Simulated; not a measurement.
Input of a run:

The input input.yaml:

```yaml
crystal:
  lattice:
    - [0.0, 2.325, 2.325]
    - [2.325, 0.0, 2.325]
    - [2.325, 2.325, 0.0]
  atoms:
    - { symbol: Zr, position: [0.0, 0.0, 0.0] }
    - { symbol: B, position: [0.5, 0.5, 0.5] }
hamiltonian:
  xc: pbe
  pseudopotentials: { kind: paw }
kpoints:
  mp_grid: { grid: [10, 10, 10] }
scf:
  occupations: { method: fermi_dirac, width: 0.05 }
output:
  forces: true
  stress: true
  eigenvalues: true
```

Potentials or basis: built-in PAW.

Run with:

```bash
$ dft run input.yaml --threads 1 --pin off --max-ram 2560MiB --backend cpu --events-out ev --progress --plain --runs-dir out
```

Question: Predict the pressure.

Answer: 34.6 GPa.

Question: Predict the band gap on the k mesh.

Answer: None (metal or under the smearing width).

Caveat: the pressure on the cell as given is tens of GPa.

Timing: a run of the PBE single point behind this (2 atoms in its input) took 1.3 s of wall time on one thread of Intel Xeon at 2.3 GHz, with a peak memory of 0.31 GiB. The host was shared, so the time is rough. The program was a development build.
